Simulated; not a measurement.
# Rb₂Pd: a line through an energy map, part 2 of 2

One line of a two-coordinate grid on Rb₂Pd (Fm-3m, No. 225; 3 atoms in the cell): volume per atom is varied, at c/a of the conventional cell = 0.923.

DFT PBEsol, scalar-relativistic, plane waves, PAW. The steps go on from the part before.

## Step 8: Grid point (43.90 Å³, 0.923)

File input.yaml:

```yaml
crystal:
  lattice:
    - [0.0, 4.1478463427, 3.827632605]
    - [4.1478463427, 0.0, 3.827632605]
    - [4.1478463427, 4.1478463427, 0.0]
  atoms:
    - { symbol: Rb, position: [0.25, 0.25, 0.25] }
    - { symbol: Rb, position: [0.75, 0.75, 0.75] }
    - { symbol: Pd, position: [0.0, 0.0, 0.0] }
basis:
  ecutwfc: 420
kpoints:
  mp_grid: { grid: [8, 8, 8] }
hamiltonian:
  xc: pbesol
  pseudopotentials: { kind: paw }
scf:
  occupations: { method: gaussian, width: 0.05 }
output:
  forces: true
  stress: true
  eigenvalues: true
```

The run is started by

```sh
> dft run input.yaml --threads 1 --pin off --max-ram 2048MiB --backend cpu --events-out ev --progress --plain --runs-dir out
```

What it wrote (excerpt; [...] marks lines left out):

```text
Warning: RAYON_NUM_THREADS=1 ignored (pool sized by the plan → 1); use --threads N
[...]
Pseudopotentials: kind: paw
Pseudopotential: Rb, paw, valence charge 9, recommended cutoff 420 eV (normal), Rb.paw
Pseudopotential: Pd, paw, valence charge 18, recommended cutoff 420 eV (normal), Pd.paw
Functional definition: PBEsol
[...]
Crystal: 3 atoms, lattice volume = 131.706 Å³
Basis set: ecut = 420 eV, 2613 PW (Γ), exchange–correlation on 80×80×80 points (8 copies of the dense FFT grid, shifted against one another)
Bands: 22, of which v1, the nominal top of the filled ones, is band 18 counted from 1 (17 counted from 0)
Symmetry: 16 space group operations
Space group: I4/mmm (ITA 139), of the structure as read, at distance tolerance 5.1e-5 Å
k-points: 59 of 512
[...]
SCF iter   1: F=—  HF=-13339.962768 eV  |F-HF|=—  |Δ(HF+E_count)|=         —  Δρ=2.09e-3  dr2=7.21e-3  ethr=1.77e-3  ⟨swp⟩=6.0  Hψ=6402  notcnv=0
[...]
SCF iter   7: F=-13339.963882 eV  HF=-13339.963882 eV  |F-HF|=3.01e-8  |Δ(HF+E_count)|=   1.65e-6  Δρ=6.81e-6  dr2=9.50e-8  ethr=2.78e-10  ⟨swp⟩=5.4  Hψ=7094  notcnv=0
[...]
SCF converged after 7 iterations
Free energy (F): -13339.963882 eV
[...]
E sigma→0 (E₀):  -13339.963882 eV
Fermi energy:    4.912166 eV
[...]
--- Forces (eV/Å), atoms counted from 1 ---
  atom   1  Rb    -0.00000000    -0.00000000     0.00000000
  atom   2  Rb     0.00000000    -0.00000000    -0.00000000
  atom   3  Pd     0.00000000    -0.00000000    -0.00000000
[...]
--- Stress (GPa, compression-positive) ---
       -0.846895      -0.000000       0.000000
       -0.000000      -0.846895       0.000000
        0.000000       0.000000       0.417046
  P = ⅓ Tr σ = -0.4256 GPa (-4.256 kbar)
--- Band table (eV; the first three rows and the last of 59) ---
  k-point 0: bands = ["-77.5751", "-43.3762", "-43.3762", "-43.3581", "-22.8099", "-22.7291", "-7.2097", "-6.9837", "-6.9837", "-6.7783", "-6.7783", "-6.6820", "2.5818", "3.7375", "3.8227", "3.8970", "3.9225", "3.9225", "6.8764", "6.8764", "7.1626", "8.6864"]
[...]
```

Wall time 16 s (1 thread of Arm Neoverse N1, shared host); peak memory 0.43 GiB.

On the map this point reads 11.6 meV/atom.

## Step 9: The run at (45.59 Å³, 0.923)

input.yaml, as its differences from that of step 8:

```diff
@@ -2,5 +2,5 @@
   lattice:
-    - [0.0, 4.1478463427, 3.827632605]
-    - [4.1478463427, 0.0, 3.827632605]
-    - [4.1478463427, 4.1478463427, 0.0]
+    - [0.0, 4.2003397645, 3.8760735347]
+    - [4.2003397645, 0.0, 3.8760735347]
+    - [4.2003397645, 4.2003397645, 0.0]
   atoms:
```

The run is started by

```sh
> dft run input.yaml --threads 1 --pin off --max-ram 2048MiB --backend cpu --events-out ev --progress --plain --runs-dir out
```

What it wrote (excerpt; [...] marks lines left out):

```text
[...]
SCF converged after 8 iterations
Free energy (F): -13339.945331 eV
[...]
E sigma→0 (E₀):  -13339.945331 eV
Fermi energy:    4.624465 eV
[...]
--- Forces (eV/Å), atoms counted from 1 ---
  atom   1  Rb    -0.00000000     0.00000000     0.00000000
  atom   2  Rb     0.00000000     0.00000000    -0.00000000
  atom   3  Pd     0.00000000     0.00000000     0.00000000
[...]
--- Stress (GPa, compression-positive) ---
       -1.149907      -0.000000       0.000000
       -0.000000      -1.149907       0.000000
        0.000000       0.000000       0.087445
  P = ⅓ Tr σ = -0.7375 GPa (-7.375 kbar)
--- Band table (eV; the first three rows and the last of 59) ---
  k-point 0: bands = ["-77.8047", "-43.6061", "-43.6061", "-43.5881", "-23.1248", "-23.0553", "-7.4976", "-7.2875", "-7.2875", "-7.1038", "-7.1038", "-7.0201", "2.3513", "3.5239", "3.6043", "3.6621", "3.6865", "3.6865", "6.6198", "6.6198", "6.8981", "8.3745"]
[...]
```

Wall time 17 s (1 thread of Arm Neoverse N1, shared host); peak memory 0.44 GiB.

Energy on the map's scale: 17.8 meV/atom.

## Step 10: Point (47.28 Å³, 0.923)

input.yaml, as its differences from that of step 9:

```diff
@@ -2,5 +2,5 @@
   lattice:
-    - [0.0, 4.2003397645, 3.8760735347]
-    - [4.2003397645, 0.0, 3.8760735347]
-    - [4.2003397645, 4.2003397645, 0.0]
+    - [0.0, 4.2515829016, 3.9233607016]
+    - [4.2515829016, 0.0, 3.9233607016]
+    - [4.2515829016, 4.2515829016, 0.0]
   atoms:
```

The run is started by

```sh
> dft run input.yaml --threads 1 --pin off --max-ram 2048MiB --backend cpu --events-out ev --progress --plain --runs-dir out
```

What it wrote (excerpt; [...] marks lines left out):

```text
Warning: RAYON_NUM_THREADS=1 ignored (pool sized by the plan → 1); use --threads N
[...]
Pseudopotentials: kind: paw
Pseudopotential: Rb, paw, valence charge 9, recommended cutoff 420 eV (normal), Rb.paw
Pseudopotential: Pd, paw, valence charge 18, recommended cutoff 420 eV (normal), Pd.paw
Functional definition: PBEsol
[...]
Crystal: 3 atoms, lattice volume = 141.837 Å³
Basis set: ecut = 420 eV, 2773 PW (Γ), exchange–correlation on 80×80×90 points (8 copies of the dense FFT grid, shifted against one another)
Bands: 22, of which v1, the nominal top of the filled ones, is band 18 counted from 1 (17 counted from 0)
Symmetry: 16 space group operations
Space group: I4/mmm (ITA 139), of the structure as read, at distance tolerance 5.2e-5 Å
k-points: 59 of 512
[...]
SCF iter   1: F=—  HF=-13339.916777 eV  |F-HF|=—  |Δ(HF+E_count)|=         —  Δρ=1.86e-3  dr2=8.29e-3  ethr=1.77e-3  ⟨swp⟩=6.1  Hψ=6388  notcnv=0
[...]
SCF iter   7: F=-13339.917876 eV  HF=-13339.917876 eV  |F-HF|=2.00e-8  |Δ(HF+E_count)|=   2.52e-6  Δρ=4.45e-6  dr2=3.88e-8  ethr=2.78e-10  ⟨swp⟩=5.5  Hψ=7014  notcnv=0
[...]
SCF converged after 7 iterations
Free energy (F): -13339.917876 eV
[...]
E sigma→0 (E₀):  -13339.917876 eV
Fermi energy:    4.359004 eV
[...]
--- Forces (eV/Å), atoms counted from 1 ---
  atom   1  Rb     0.00000000     0.00000000     0.00000000
  atom   2  Rb     0.00000000     0.00000000     0.00000000
  atom   3  Pd    -0.00000000     0.00000000    -0.00000000
[...]
--- Stress (GPa, compression-positive) ---
       -1.393019       0.000000       0.000000
        0.000000      -1.393019      -0.000000
        0.000000       0.000000      -0.183769
  P = ⅓ Tr σ = -0.9899 GPa (-9.899 kbar)
--- Band table (eV; the first three rows and the last of 59) ---
  k-point 0: bands = ["-78.0176", "-43.8193", "-43.8193", "-43.8014", "-23.4207", "-23.3607", "-7.7690", "-7.5733", "-7.5733", "-7.4086", "-7.4086", "-7.3360", "2.1402", "3.3252", "3.4013", "3.4449", "3.4685", "3.4685", "6.3806", "6.3806", "6.6518", "8.0837"]
[...]
```

Run time: 14 s. Hardware: 1 thread of Arm Neoverse N1, shared host; peak memory 0.45 GiB.

Energy on the map's scale: 27.0 meV/atom.

## Step 11: The same system, input altered

input.yaml, as its differences from that of step 10:

```diff
@@ -10,3 +10,3 @@
 basis:
-  ecutwfc: 420
+  ecutwfc: "50 eV"
 kpoints:
@@ -18,5 +18,6 @@
   occupations: { method: gaussian, width: 0.05 }
+  max_iter: 50
 output:
   forces: true
+  eigenvalues: true
   stress: true
-  eigenvalues: true
```

The run is started by

```sh
> dft run input.yaml --threads 1 --pin off --max-ram 2048MiB --backend cpu --events-out ev --progress --plain --runs-dir out
```

What it wrote (excerpt; [...] marks lines left out):

```text
Warning: basis.ecutwfc = 50 eV is below the records' recommended 420 eV, and the density's cutoff is lower with it unless basis.ecutrho_ratio is high enough to keep the records' density cutoff: compare with a run at a higher cutoff
Warning: RAYON_NUM_THREADS=1 ignored (pool sized by the plan → 1); use --threads N
[...]
Pseudopotentials: kind: paw
Pseudopotential: Rb, paw, valence charge 9, recommended cutoff 420 eV (normal), Rb.paw
Pseudopotential: Pd, paw, valence charge 18, recommended cutoff 420 eV (normal), Pd.paw
Functional definition: PBEsol
[...]
Crystal: 3 atoms, lattice volume = 141.837 Å³
Basis set: ecut = 50 eV, 113 PW (Γ), exchange–correlation on 30×30×30 points (8 copies of the dense FFT grid, shifted against one another)
Bands: 22, of which v1, the nominal top of the filled ones, is band 18 counted from 1 (17 counted from 0)
Symmetry: 16 space group operations
Space group: I4/mmm (ITA 139), of the structure as read, at distance tolerance 5.2e-5 Å
k-points: 59 of 512
[...]
SCF iter   1: F=—  HF=-12994.027361 eV  |F-HF|=—  |Δ(HF+E_count)|=         —  Δρ=6.55e-1  dr2=8.95e2  ethr=1.77e-3  ⟨swp⟩=7.1  Hψ=6140  notcnv=0
[...]
SCF iter  12: F=-12378.201837 eV  HF=-12378.201837 eV  |F-HF|=1.28e-9  |Δ(HF+E_count)|=   2.62e-8  Δρ=2.70e-6  dr2=1.20e-8  ethr=2.78e-10  ⟨swp⟩=3.0  Hψ=3308  notcnv=0
[...]
SCF converged after 12 iterations
Free energy (F): -12378.201837 eV
[...]
E sigma→0 (E₀):  -12378.201837 eV
Fermi energy:    6.772486 eV
[...]
--- Forces (eV/Å), atoms counted from 1 ---
  atom   1  Rb    -0.00000000     0.00000000     0.00000000
  atom   2  Rb    -0.00000000     0.00000000     0.00000000
  atom   3  Pd    -0.00000000     0.00000000    -0.00000000
[...]
--- Stress (GPa, compression-positive) ---
      -12.253392       0.000000       0.000000
        0.000000     -12.253392       0.000000
        0.000000       0.000000     -10.085336
  P = ⅓ Tr σ = -11.5307 GPa (-115.307 kbar)
--- Band table (eV; the first three rows and the last of 59) ---
  k-point 0: bands = ["-158.1402", "-66.3074", "-60.6655", "-60.6655", "-29.2876", "-28.9919", "-5.5873", "-4.4693", "-4.4693", "-3.4283", "-2.9872", "-2.9872", "1.1755", "2.9148", "3.4277", "3.4277", "3.4426", "4.1808", "10.1546", "10.3561", "10.3790", "10.3790"]
[...]
```

Wall time 4.4 s (1 thread of Arm Neoverse N1, shared host); peak memory 0.26 GiB.

## Step 12: A look at that input

The run converged and reported no error, with warnings (cutoff below recommended). Its log warns: «basis.ecutwfc = 50 eV is below the records' recommended 420 eV ...»

The suspect setting: basis.ecutwfc is 50 eV. The cutoff lies far under what these potentials need. The potentials' recommended cutoff is 420 eV.

To undo it: set basis.ecutwfc to 420.

| run | ending | energy change | pressure (GPa) | gap (eV) | force (eV/Å) | cycles | time |
| --- | --- | --- | --- | --- | --- | --- | --- |
| step 10 | converged | 0 | -1.0 | 0.74 | 0.00 | 7 | 14 s |
| altered | converged | +320.57 eV/atom | -11.5 | 2.84 | 0.00 | 12 | 4.4 s |

Changing the cutoff moves the energy by +320.57 eV/atom, and the pressure goes from -1.0 to -11.5 GPa and the gap on the mesh goes from 0.74 to 2.84 eV. The lower cutoff gives the higher energy: the smaller basis describes the state less well. The log warns that the cutoff is under what these potentials recommend, so the shift is basis error. Cost: 12 SCF cycles against 7, 4.4 s against 14 s.

## Step 13: The line in numbers

The summary covers parts 1 to 2.

| volume per atom (Å³) | step | energy (meV/atom) | slope (meV/atom per Å³) | pressure (GPa) | band gap on the k-mesh (eV) |
| --- | --- | --- | --- | --- | --- |
| 37.15 | 3 | 33.5 | −11.1 | 1.78 | 0.758 |
| 38.84 | 4 | 18.8 | −6.5 | 1.04 | 0.769 |
| 40.52 | 6 | 11.1 | −2.8 | 0.44 | 0.765 |
| 42.21 | 7 | 9.1 | 0.2 | −0.04 | 0.761 |
| 43.90 | 8 | 11.6 | 2.7 | −0.43 | 0.756 |
| 45.59 | 9 | 17.8 | 4.6 | −0.74 | 0.751 |
| 47.28 | 10 | 27.0 | 6.2 | −0.99 | 0.744 |

Energies count from the relaxed crystal. Slopes come from the forces (and the stress, where the cell changes), not from differences of energies.

| run | outcome |
| --- | --- |
| step 5, run with ecutwfc 58.8 Ry, eigensolver.kind davidson, mixing.algorithm anderson, mixing.beta 0.1 (against step 4) | -0.8 meV/atom |
| step 11, run with ecutwfc 50 eV (against step 10) | converged, 12 SCF cycles; not a sound result |

**Reading.** Along the line the energy is lowest at 42.21 Å³, 9.1 meV/atom from the zero. Energies and slopes round the minimum, fitted together, put the minimum at 42.062 Å³, with a curvature of about 1.6 meV/atom per (Å³)². V·d²E/dV² there is about 11 GPa, a bulk modulus under this line's constraint. The highest point computed, at 37.15 Å³, lies 24.4 meV/atom above the lowest. This is one cut through a surface in two coordinates; the map's lowest point lies off it.

The gaps are Kohn-Sham values of a semilocal functional, not quasiparticle or optical gaps. Such gaps usually fall short of the measured ones.
